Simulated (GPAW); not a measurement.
GaSb3:

```xyz
4
Lattice="0.0000 3.7306 3.7306 3.7306 0.0000 3.7306 3.7306 3.7306 0.0000" Properties=species:S:1:pos:R:3 pbc="T T T"
Sb    3.7306    3.7306    3.7306
Sb    5.5959    5.5959    5.5959
Sb    1.8653    1.8653    1.8653
Ga    0.0000    0.0000    0.0000
```

The cell comes from a database or a generator and needn't be the stable form of this composition.

```yaml
Program: GPAW 26.7.0
Task: relaxation of cell and atoms
Functional: PBEsol
Potentials_or_basis: PAW data sets generated in the run's folder for this functional
Cutoff: 600 eV
Basis: pw
k_mesh: 6 × 6 × 6
Occupations: fermi-dirac, width 0.05 eV
Spin: no spin polarisation
```

At the start: pressure -3.8 GPa; volume 25.96 Å³/atom.

**Question.** How do energy, volume and symmetry change on relaxing?

**Answer.** Over 4 steps the energy falls by 23.9 meV/atom and the volume is 24.12 Å³/atom (-7.1 %); space group Fm-3m (No. 225, to 0.05 Å).

The path:
```
step  energy change (eV)  largest force (eV/Å)  pressure (GPa)  volume (Å³)
   1              0.0000                0.0000           -3.76       103.84
   2             -0.0151                0.0000           -3.49       103.16
   3             -0.0942                0.0000            0.56        95.51
   4             -0.0955                0.0000           -0.08        96.47
```

Final structure:
```xyz
4
Lattice="0.0000 3.6401 3.6401 3.6401 0.0000 3.6401 3.6401 3.6401 0.0000" Properties=species:S:1:pos:R:3 pbc="T T T"
Sb    3.6401    3.6401    3.6401
Sb    5.4602    5.4602    5.4602
Sb    1.8201    1.8201    1.8201
Ga    0.0000    0.0000    0.0000
```

Caveat: the real-space grid changes only in steps as the cell moves.

Time and hardware: the PBEsol cell relaxation behind this (4 atoms in its input) took 2.5 min of wall time on one thread of Arm Neoverse V2. The host was shared, so the time is rough.
